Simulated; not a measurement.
# CH4Ge+ (quartet): one geometry, many settings

Aim: run CH4Ge+ (quartet) at one geometry under a spread of methods and options, and see what each costs and gives.

Method: the settings change from run to run; program: unnamed code, Gaussian basis.

16 further runs of the same task are left out: 5 that didn't finish, 11 set aside as unsound or not needed.

**1. What is computed**

The geometry is a PBE0/def2-TZVP stationary point (not a proven minimum) of the parent state, kept for this charge and spin. No spin-orbit coupling is included. The filled d shell of Ge may be among the frozen orbitals whatever the setting's name suggests; the logs give the count.

6 atoms, charge 1, spin multiplicity 4.

Atoms are counted from 1 here; the program's logs count them from 0.

Bond lengths: Ge1–C2 1.900 Å, Ge1–H3 1.541 Å, Ge1–H4 1.538 Å, Ge1–H5 1.538 Å, C2–H6 1.082 Å. Angles: C2–Ge1–H3 109.8°, C2–Ge1–H4 109.6°, C2–Ge1–H5 109.6°, H3–Ge1–H4 109.4°, H3–Ge1–H5 109.4°, H4–Ge1–H5 109.0°, Ge1–C2–H6 147.0°.

**2. HF/6-31G**

in.yaml

```yaml
crystal:
  periodic: [false, false, false]
  atoms:
    - {symbol: Ge, position_ang: [0.000000, 0.010692, 0.271396]}
    - {symbol: C, position_ang: [0.000000, -0.110084, -1.624423]}
    - {symbol: H, position_ang: [0.000001, 1.490409, 0.700986]}
    - {symbol: H, position_ang: [1.251558, -0.684470, 0.832348]}
    - {symbol: H, position_ang: [-1.251558, -0.684469, 0.832348]}
    - {symbol: H, position_ang: [0.000000, 0.419749, -2.567788]}
basis:
  gaussian: {orbitals: 6-31G}
total_charge: 1
magnetization: {spin_polarized: false, initial_magnetization: 3}
hamiltonian: {xc: hf, pseudopotentials: {relativity: scalar}}
output: {orbitals: {seedname: orbitals}}
```

Started as:

```console
$ dft run in.yaml --threads 1 --pin off --events-out ev --progress --plain --max-ram 2393MiB
```

Standard output:

```text
Functional definition: HF
  name "HF"
  cite "Fock, Z. Phys. 61, 126 (1930) doi:10.1007/BF01340294"
  parent pbe
  exchange = exact_x
  correlation = 0
508 factors; integrals over basis functions are off by at most 3.9e-4 eV
mean field evaluation 1: about -58013.0799 eV, gradient 2.1e1 eV
mean field evaluation 2: about -58013.1288 eV, gradient 2.1e1 eV
mean field evaluation 4: about -58015.2156 eV, gradient 3.9e0 eV
mean field evaluation 8: about -58015.3562 eV, gradient 1.3e0 eV
mean field evaluation 16: about -58015.7130 eV, gradient 1.2e-4 eV
mean field evaluation 32: about -58015.7572 eV, gradient 2.5e-5 eV
mean field evaluation 64: about -58015.4164 eV, gradient 3.4e-1 eV
mean field -58015.76762625 eV, -2132.0401357651 hartree, gradient 1.4e-5 eV, S^2 3.750000; 3 other end points of the search recorded, 0 dependent functions left out
reference -58015.76762625 eV, -2132.0401357651 hartree; 22, 19 occupied and 24, 27 virtual orbitals, 508 factors
Total energy: -58015.76762625 eV, -2132.0401357651 hartree
Relativity: scalar
```

It took 1.4 s on 1 thread of Intel Xeon Platinum 8259CL at 2.50GHz, shared host.

**3. CCSD(T)/6-31G**

in.yaml: that of step 2 with these lines changed.

```diff
@@ -10,6 +10,7 @@
 basis:
-  gaussian: {orbitals: 6-31G}
+  gaussian: {orbitals: 6-31G, fitting: {mean_field: def2-universal-jkfit}}
 total_charge: 1
-magnetization: {spin_polarized: false, initial_magnetization: 3}
-hamiltonian: {xc: hf, pseudopotentials: {relativity: scalar}}
-output: {orbitals: {seedname: orbitals}}
+magnetization: {spin_polarized: true, initial_magnetization: 3}
+hamiltonian: {xc: {name: PBE}}
+correlation: {method: ccsd_t, electrons: outside_noble_gas}
+output: {forces: true}
```

Launched as before.

Standard output (excerpt; [...] marks lines left out):

```text
Functional definition: PBE
  name "PBE"
  cite "Perdew, Burke & Ernzerhof, Phys. Rev. Lett. 77, 3865 (1996) doi:10.1103/PhysRevLett.77.3865"
  parent pbe
[...]
413 factors; integrals over basis functions are off by at most 8.0e-2 eV
[...]
mean field -57584.00852272 eV, -2116.1732813669 hartree, gradient 3.4e-7 eV, S^2 3.760576; 11 other end points of the search recorded, 0 dependent functions left out
15 core orbitals not correlated: weight in the atoms' cores, before any rotation towards them, 0.996 or more for the frozen orbitals, at most 0.001 for the correlated occupied ones
reference -57541.83553149 eV, -2114.6234525251 hartree; 7, 4 occupied and 24, 27 virtual orbitals, 413 factors
second order -3.14385912 eV of doubles, -0.37681292 eV of singles
cycle   1  -3.98779576 eV  change   -4.7e-1 eV  update   7.1e-2
[...]
cycle  18  -4.31669409 eV  change    2.3e-7 eV  update   2.8e-7
perturbative correction -0.10441393 eV, -0.0038371410 hartree
[...]
Total energy: -57546.25663950 eV, -2114.7859252479 hartree
Atom 0 at     0.000000     0.010692     0.271396 Å, force     0.000000    -0.836897    -1.022367 eV/Å
Atom 1 at     0.000000    -0.110084    -1.624423 Å, force    -0.000001    -1.621435    -0.612711 eV/Å
Atom 2 at     0.000001     1.490409     0.700986 Å, force     0.000001     1.386410     1.556487 eV/Å
Atom 3 at     1.251558    -0.684470     0.832348 Å, force     1.514347     0.203241     0.181604 eV/Å
Atom 4 at    -1.251558    -0.684469     0.832348 Å, force    -1.514347     0.203242     0.181605 eV/Å
Atom 5 at     0.000000     0.419749    -2.567788 Å, force     0.000000     0.665439    -0.284618 eV/Å
Dipole moment:     0.000000     0.164719     0.161500 e Å
```

Wall time 11 s (1 thread of Intel Xeon Platinum 8259CL at 2.50GHz, shared host).

From the report: ⟨S²⟩ of the determinant 3.761 (pure quartet: 3.75); correlation -4.4211 eV; T1 0.033; largest double amplitude 0.07. The orbitals are Kohn-Sham ones, so correlation energy and T1 don't compare with those on Hartree-Fock orbitals.

**4. CCSDT(Q)/B on ROHF/STO-3G**

in.yaml: that of step 3 with these lines changed.

```diff
@@ -10,7 +10,5 @@
 basis:
-  gaussian: {orbitals: 6-31G, fitting: {mean_field: def2-universal-jkfit}}
+  gaussian: {orbitals: STO-3G, point_charges: [{charge: 0.50, position_ang: [5.953, -0.041, 0.664]}]}
 total_charge: 1
-magnetization: {spin_polarized: true, initial_magnetization: 3}
-hamiltonian: {xc: {name: PBE}}
-correlation: {method: ccsd_t, electrons: outside_noble_gas}
-output: {forces: true}
+magnetization: {spin_polarized: false, initial_magnetization: 3}
+correlation: {method: ccsdt_q_b, electrons: outside_noble_gas}
```

The command is unchanged.

Standard output (excerpt; [...] marks lines left out):

```text
Functional definition: HF
  name "HF"
  cite "Fock, Z. Phys. 61, 126 (1930) doi:10.1007/BF01340294"
  parent pbe
[...]
389 factors; integrals over basis functions are off by at most 3.4e-8 eV
[...]
mean field -56898.19860203 eV, -2090.9702316402 hartree, gradient 1.6e-6 eV, S^2 3.750000; 10 other end points of the search recorded, 0 dependent functions left out
[...]
determinant -56898.19860203 eV, -2090.9702316402 hartree, with singles and doubles -56900.57645446 eV, -2091.0576161054 hartree
determinant -56897.73372319 eV, -2090.9531476581 hartree, with singles and doubles -56900.36421405 eV, -2091.0498164143 hartree
determinant -56897.70796149 eV, -2090.9522009331 hartree, with singles and doubles -56900.51376200 eV, -2091.0553122001 hartree
determinant -56897.61765900 eV, -2090.9488823779 hartree, with singles and doubles -56900.10264097 eV, -2091.0402037809 hartree
[...]
determinant -56897.58105425 eV, -2090.9475371782 hartree, with singles and doubles -56900.53841486 eV, -2091.0562181760 hartree
determinant -56897.51410429 eV, -2090.9450768123 hartree, with singles and doubles -56900.07732240 eV, -2091.0392733407 hartree
determinant -56897.38049329 eV, -2090.9401666987 hartree, with singles and doubles -56900.09973002 eV, -2091.0400968056 hartree
15 core orbitals not correlated, not the lowest: weight in the atoms' cores, before any rotation towards them, 0.901 or more for the frozen orbitals, at most 0.121 for the correlated occupied ones
reference -56898.19860203 eV, -2090.9702316402 hartree; 7, 4 occupied and 5, 8 virtual orbitals, 389 factors
second order -1.43625803 eV of doubles, -0.07086200 eV of singles
cycle   1  -2.01599464 eV  change   -5.1e-1 eV  update   6.9e-2
[...]
cycle  22  -2.43262504 eV  change   -1.0e-6 eV  update   1.2e-6
perturbative correction -0.00115917 eV, -0.0000425989 hartree
Total energy: -56900.63238624 eV, -2091.0596715604 hartree
```

Wall time 3.3 s (1 thread of Intel Xeon Platinum 8259CL at 2.50GHz, shared host).

From the report: correlation -2.4338 eV; T1 0.050; largest double amplitude 0.05.

**5. CCSD/cc-pVDZ**

in.yaml: that of step 4 with these lines changed.

```diff
@@ -10,5 +10,7 @@
 basis:
-  gaussian: {orbitals: STO-3G, point_charges: [{charge: 0.50, position_ang: [5.953, -0.041, 0.664]}]}
+  gaussian: {orbitals: cc-pVDZ}
 total_charge: 1
-magnetization: {spin_polarized: false, initial_magnetization: 3}
-correlation: {method: ccsdt_q_b, electrons: outside_noble_gas}
+magnetization: {spin_polarized: true, initial_magnetization: 3}
+hamiltonian: {xc: {name: PBE0}}
+correlation: {method: ccsd, electrons: valence}
+scf: {omitted_lower_state_checks: [cluster_reference]}
```

Launched as before.

Standard output (excerpt; [...] marks lines left out):

```text
Functional definition: PBE0
  name "PBE0"
  cite "Adamo & Barone, J. Chem. Phys. 110, 6158 (1999) doi:10.1063/1.478522"
  cite "Perdew, Burke & Ernzerhof, Phys. Rev. Lett. 77, 3865 (1996) doi:10.1103/PhysRevLett.77.3865"
  parent pbe
[...]
632 factors; integrals over basis functions are off by at most 8.8e-4 eV
[...]
mean field -57594.96254315 eV, -2116.5758341929 hartree, gradient 7.3e-7 eV, S^2 3.771241; 6 other end points of the search recorded, 0 dependent functions left out
10 core orbitals not correlated: weight in the atoms' cores, before any rotation towards them, 1.000 or more for the frozen orbitals, at most 0.000 for the correlated occupied ones
reference -57551.36726036 eV, -2114.9737371004 hartree; 12, 9 occupied and 39, 42 virtual orbitals, 632 factors
second order -5.69015169 eV of doubles, -0.33007425 eV of singles
cycle   1  -6.52574882 eV  change   -5.1e-1 eV  update   7.1e-2
[...]
cycle  14  -6.85475716 eV  change    1.2e-5 eV  update   9.8e-6
Total energy: -57558.22201752 eV, -2115.2256447796 hartree
Checks for a lower state left out: cluster_reference
```

Wall time 12 s (1 thread of Intel Xeon Platinum 8259CL at 2.50GHz, shared host).

From the report: ⟨S²⟩ of the determinant 3.771 (pure quartet: 3.75); correlation -6.8548 eV; T1 0.018; largest double amplitude 0.06. The orbitals are Kohn-Sham ones, so correlation energy and T1 don't compare with those on Hartree-Fock orbitals.

**6. MP2 on UHF/6-31G***

in.yaml: that of step 5 with these lines changed.

```diff
@@ -10,7 +10,6 @@
 basis:
-  gaussian: {orbitals: cc-pVDZ}
+  gaussian: {orbitals: "6-31G*"}
 total_charge: 1
 magnetization: {spin_polarized: true, initial_magnetization: 3}
-hamiltonian: {xc: {name: PBE0}}
-correlation: {method: ccsd, electrons: valence}
-scf: {omitted_lower_state_checks: [cluster_reference]}
+correlation: {method: mp2, electrons: outside_noble_gas}
+accuracy: high
```

Launched as before.

Standard output (excerpt; [...] marks lines left out):

```text
Functional definition: HF
  name "HF"
  cite "Fock, Z. Phys. 61, 126 (1930) doi:10.1007/BF01340294"
  parent pbe
[...]
1168 factors; integrals over basis functions are off by at most 4.6e-9 eV
[...]
mean field -57544.97518189 eV, -2114.7388325495 hartree, gradient 3.3e-8 eV, S^2 3.792219; 11 other end points of the search recorded, 0 dependent functions left out
15 core orbitals not correlated: weight in the atoms' cores, before any rotation towards them, 0.999 or more for the frozen orbitals, at most 0.001 for the correlated occupied ones
reference -57544.97518189 eV, -2114.7388325495 hartree; 7, 4 occupied and 36, 39 virtual orbitals, 1168 factors
second order -3.90613742 eV of doubles, -0.00000000 eV of singles
Total energy: -57548.88131931 eV, -2114.8823804519 hartree
```

Run time: 7 s. Hardware: 1 thread of Intel Xeon Platinum 8259CL at 2.50GHz, shared host.

From the report: ⟨S²⟩ of the determinant 3.792 (pure quartet: 3.75).

(Continued in part 2 of 2.)
